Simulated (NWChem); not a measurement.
**H2 (hydrogen) at HF/aug-cc-pVTZ**

What is the vertical electron affinity of H2 (hydrogen) at HF/aug-cc-pVTZ? The job is set up through an ASE script.

Program for the calculation: NWChem 7.3.0.

3 further runs of the same task are left out: 3 set aside as unsound or not needed.

**Experimental background.**

H₂ is two protons held by a single σ bond made of one electron pair, and its light nuclei make zero-point motion and isotopic mass matter in almost every measured energy. Coulomb explosion imaging of a supersonic jet gives an equilibrium distance of 1.34 a.u., from a Morse fit to the measured potential [9]. This is unusually short against the accepted value of about 1.4 a.u. and is a poor test of a calculated bond length.

The strength of the bond has been measured very precisely in D₂. Laser spectroscopy of a supersonic beam gives an adiabatic ionization energy of 124745.39374 ± 0.00003 cm⁻¹ between rovibrational ground levels, and a thermochemical cycle then gives D₀ = 36748.36228 ± 0.00003 cm⁻¹ for the centroid of the N = 0 level [5]. The static well depth of D₂ is greater than D₀ by the zero-point energy, roughly 0.19 eV. The static adiabatic ionization energy lies above the measured one by roughly 0.09 eV, because the ion is more weakly bound and has less zero-point energy.

Rotation of H₂ appears in the Raman spectrum of para-enriched gas at about 3 bar and room temperature, with lines at 355 (J = 0→2), 586 (1→3), 812 (2→4) and 1032 cm⁻¹ (3→5) [6]. High in the ground-state well, the v = 11 levels of H₂ with J = 1, 3, 4 and 5 lie at 32937.7554 ± 0.0016, 33186.4791 ± 0.0016, 33380.1025 ± 0.0033 and 33615.5371 ± 0.0018 cm⁻¹ above v = 0, J = 0; they were extracted from two-photon EF–X transitions using known EF level energies [7]. They test the anharmonic part of the potential, not a harmonic frequency.

Electronic excitation weakens the bond. In VUV absorption of D₂, the B state has its v = 0 and v = 1 levels (J = 0) at 90633.47 and 91575.79 cm⁻¹ above the ground level, each ± 0.03 cm⁻¹ [4], a much smaller vibrational spacing than in the ground state. The C ¹Πᵤ⁻ level with v = 0, J = 1 lies at 99424.672 ± 0.006 cm⁻¹, an earlier laser value quoted in [4]. The Q(1) line of the D–X (0,0) band of D₂ is at 113162.66 ± 0.06 cm⁻¹ [8].

Electron energy loss shows broader envelopes. Fits averaged over beam energies of 14–25 keV put the main excitation peak at 12.67 ± 0.02 eV in H₂ and 12.80 ± 0.04 eV in D₂, for gas at about 30 K [2]. A fit with three excitation peaks at 18.6 keV, on gas with 96 % D₂, gives 11.793 ± 0.020, 12.730 ± 0.005 and 14.875 ± 0.011 eV [3]. The two D₂ values near 12.8 eV are not the same quantity: the first is the only excitation peak in its fit, the second is one of three.

The closed shell interacts only weakly with rare gases. At room temperature, the second virial coefficient of the deuteron shielding of dilute D₂, after subtraction of an estimated bulk susceptibility term, is −0.55 ± 0.20 in He, 0.27 ± 0.09 in Ne and −3.78 ± 0.62 ppm mL/mol in Ar [1]. The Ne value is a small difference of two large terms and is opposite in sign to the calculated −0.38 ppm mL/mol, so its sign is not secure.

Sources

[1] "Weak intermolecular interactions in gas-phase NMR" (2011, arXiv:1107.5261)
[2] "Electron scattering on hydrogen and deuterium molecules at 14-25 keV by the "Troitsk nu-mass" experiment" (2016, arXiv:1603.04243)
[3] "Precision measurement of the electron energy-loss function in tritium and deuterium gas for the KATRIN experiment" (2021, arXiv:2105.06930)
[4] "VUV Fourier-transform absorption study of the Lyman and Werner bands in D2" (2012, arXiv:1204.3024)
[5] "Improved Ionization and Dissociation Energies of the Deuterium Molecule" (2022, arXiv:2202.00532)
[6] "Reconversion of Parahydrogen Gas in Surfactant-Coated Glass NMR Tubes" (2023, doi:10.3390/molecules28052329)
[7] "Precision measurements and test of molecular theory in highly excited vibrational states of H2 (v = 11)" (2016, doi:10.1007/s00340-016-6570-1)
[8] "VUV Spectroscopic Study of the D^1\Pi State of Molecular Deuterium" (2013, arXiv:1301.0415)
[9] "Determination of the He-He, Ne-Ne, Ar-Ar, and H$_{2}$ interaction potential by wave function imaging" (2018, arXiv:1802.02787)

This is context; the session makes no direct comparison.

## (1) The molecule

H2: 2 atoms, total charge 0, spin state singlet. As SMILES, `[H][H]`. The coordinates come from a PBE0-D4/def2-TZVP relaxation.

Bond lengths: H1–H2 0.746 Å.

## (2) Energy and gradient at HF/aug-cc-pVTZ

run.py reads:

```python
from ase import Atoms
from ase.calculators.nwchem import NWChem

molecule = Atoms(['H', 'H'], positions=[
    [0.319300, -0.099200, 0.165500],
    [-0.319300, 0.099200, -0.165500],
])

calc = NWChem(
    label='input',
    theory='scf',
    memory='2200 mb',
    basis='aug-cc-pVTZ',
    basispar='spherical bse',
    scf={'nopen': '0', 'rhf': None, 'thresh': '1e-08', 'maxiter': '80', 'print': 'low'},
)
molecule.calc = calc

forces = molecule.get_forces()
e = molecule.get_potential_energy()
print(f"E = {e:.6f} eV")
print("forces (eV/A):")
for s, f in zip(molecule.symbols, forces):
    print(f"{s:2s} {f[0]:10.5f} {f[1]:10.5f} {f[2]:10.5f}")
```

The run is started by

```
export ASE_NWCHEM_COMMAND="nwchem PREFIX.nwi > PREFIX.nwo"
python run.py
```

The program printed:

```text
E = -30.829416 eV
forces (eV/A):
H    -0.37620    0.11688   -0.19499
H     0.37620   -0.11688    0.19499
```

The calculator wrote input.nwi:

```
title "input"

permanent_dir input

scratch_dir input

start input

geometry units angstrom nocenter noautosym noautoz
  H  3.1929999999999997e-01 -9.9199999999999997e-02 1.6550000000000001e-01
  H  -3.1929999999999997e-01 9.9199999999999997e-02 -1.6550000000000001e-01
end

memory 2200 mb

basis spherical bse noprint
   * library aug-cc-pVTZ
end

scf
  nopen 0
  rhf
  thresh 1e-08
  maxiter 80
  print low
end

task scf gradient
```

input.nwo (excerpt; [...] marks lines left out):

```text
[...]
  functions       =    46
[...]
  wavefunction    = RHF
[...]
         Total SCF energy =     -1.132960137472
      One-electron energy =     -2.498799315917
      Two-electron energy =      0.656624886056
 Nuclear repulsion energy =      0.709214292389
        Time for solution =      0.2s
[...]
                         RHF ENERGY GRADIENTS
    atom               coordinates                        gradient
                 x          y          z           x          y          z
   1 H       0.603390  -0.187461   0.312750    0.007316  -0.002273   0.003792
   2 H      -0.603390   0.187461  -0.312750   -0.007316   0.002273  -0.003792
 Task  times  cpu:        0.3s     wall:        0.3s
 Total times  cpu:        0.3s     wall:        0.3s
```

Run time: 1.4 s. Hardware: 1 thread of Intel Xeon Platinum 8488C (Sapphire Rapids), shared host; peak memory 0.1 GiB.

## (3) The doublet anion: the energy at UHF/aug-cc-pVTZ

run.py reads:

```python
from ase import Atoms
from ase.calculators.nwchem import NWChem

atoms = Atoms(['H', 'H'], positions=[
    [0.319300, -0.099200, 0.165500],
    [-0.319300, 0.099200, -0.165500],
])

calc = NWChem(
    label='mymol',
    theory='scf',
    memory='2200 mb',
    basis='aug-cc-pVTZ',
    basispar='spherical bse',
    charge=-1,
    scf={'nopen': '1', 'uhf': None, 'thresh': '1e-08', 'maxiter': '80'},
    task='energy',
)
atoms.calc = calc

print("Total energy (eV):", round(atoms.get_potential_energy(), 6))
```

The run is started by

```
export ASE_NWCHEM_COMMAND="nwchem PREFIX.nwi > PREFIX.nwo"
python run.py
```

The program printed:

```text
Total energy (eV): -29.404846
```

The calculator wrote mymol.nwi:

```
title "mymol"

permanent_dir mymol

scratch_dir mymol

start mymol

geometry units angstrom nocenter noautosym noautoz
  H  3.1929999999999997e-01 -9.9199999999999997e-02 1.6550000000000001e-01
  H  -3.1929999999999997e-01 9.9199999999999997e-02 -1.6550000000000001e-01
end

charge -1

memory 2200 mb

basis spherical bse noprint
   * library aug-cc-pVTZ
end

scf
  nopen 1
  uhf
  thresh 1e-08
  maxiter 80
end

task scf energy
```

mymol.nwo (excerpt; [...] marks lines left out):

```text
[...]
         Total SCF energy =     -1.080608151710
      One electron energy =     -2.761978189378
      Two electron energy =      0.972155745279
 Nuclear repulsion energy =      0.709214292389
[... 7 lines left out ...]
          Final alpha eigenvalues
[... 16 lines left out ...]
          Final beta eigenvalues
[...]
```

Run time: 1.6 s. Hardware: 1 thread of Intel Xeon Platinum 8488C (Sapphire Rapids), shared host; peak memory 0.096 GiB.

## (4) Results

Level: HF/aug-cc-pVTZ.

| quantity | value |
| --- | --- |
| singlet H2: total energy | -1.13296 Eh |
| singlet H2: largest force on an atom | 0.440 eV/Å |
| doublet anion: total energy | -1.08061 Eh |
| doublet anion: HOMO energy (highest over α and β) | 1.42 eV |
| doublet anion: LUMO energy (lowest over α and β) | 4.26 eV |
| doublet anion: ⟨S²⟩ | 0.750 |
| vertical electron affinity (to the doublet anion) | -1.425 eV |

In words: The anion lies 1.42 eV (137 kJ/mol) above the neutral: the electron isn't bound at this level, and such a value depends on the basis. Hartree–Fock misses the correlation that binds many anions. The largest force (singlet H2) is 0.44 eV/Å: the shape isn't a stationary point for this species at this level. The HOMO (doublet anion) lies at positive energy, 1.42 eV: the electron is unbound at this level or held by a compact basis; values depend on the basis.
